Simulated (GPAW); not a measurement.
Write an ASE script for GPAW 26.7.0 that does the following.

```
Task                : equation of state
Functional          : PBEsol
Potentials or basis : PAW data sets generated in the run's folder for this functional
Cutoff              : 600 eV
Basis               : pw
k mesh              : 8 × 8 × 8
Occupations         : fermi-dirac, width 0.05 eV
Spin                : no spin polarisation
Maxiter             : 150
Eos scales          : [0.94, 0.96, 0.98, 1.0, 1.02, 1.04, 1.06]
```

The system is TeAs.

```xyz
2
Lattice="0.0000 2.9677 2.9677 2.9677 0.0000 2.9677 2.9677 2.9677 0.0000" Properties=species:S:1:pos:R:3 pbc="T T T"
Te    2.9677    2.9677    2.9677
As    0.0000    0.0000    0.0000
```

The cell comes from a database or a generator and needn't be the stable form of this composition.

One way to write it, as run:

run.py

```python
from ase import Atoms
from ase.eos import EquationOfState
from ase.io import Trajectory
from ase.units import GPa
from gpaw import GPAW, PW, setup_paths

setup_paths.insert(0, '.')

atoms = Atoms(['Te', 'As'],
              cell=[[0.0, 2.967667, 2.967667],
                    [2.967667, 0.0, 2.967667],
                    [2.967667, 2.967667, 0.0]],
              scaled_positions=[[0.5, 0.5, 0.5],
                                [0.0, 0.0, 0.0]],
              pbc=True)

traj = Trajectory('eos.traj', 'w')
volumes, energies = [], []
for x in [0.94, 0.96, 0.98, 1.0, 1.02, 1.04, 1.06]:
    a = atoms.copy()
    a.set_cell(atoms.cell * x**(1 / 3), scale_atoms=True)
    calc = GPAW(mode=PW(600),
                xc='PBEsol',
                kpts={'size': (8, 8, 8), 'gamma': True},
                occupations={'name': 'fermi-dirac', 'width': 0.05},
                nbands=13,
                convergence={'density': 1e-05, 'energy': 1e-05},
                maxiter=150,
                txt=f'eos-{x:.2f}.txt')
    a.calc = calc
    energies.append(a.get_potential_energy(force_consistent=True))
    volumes.append(a.get_volume())
    p = -a.get_stress()[:3].mean() / GPa
    calc.write(f'eos-{x:.2f}.gpw')
    traj.write(a)
    print(f'{x:.2f} {volumes[-1]:10.4f} A^3 {energies[-1]:14.6f} eV {p:9.3f} GPa', flush=True)

v0, e0, B = EquationOfState(volumes, energies, eos='birchmurnaghan').fit()
print(f'V0 = {v0:.4f} A^3, E0 = {e0:.6f} eV, B0 = {B / GPa:.2f} GPa')
```

Potentials or basis: PAW data sets generated in the run's folder for this functional, pw.

Launch:

```console
$ gpaw-setup -f PBEsol As Te
$ OMP_NUM_THREADS=1 python run.py
```

It gave:

The equilibrium volume is 24.93 Å³/atom. The bulk modulus is 73 GPa. The pressure derivative of the bulk modulus is 4.4.

Run time: 81 s on 1 thread of AMD EPYC 7R43 64-Core Processor (Zen 3) (shared host), peak memory 0.21 GiB.
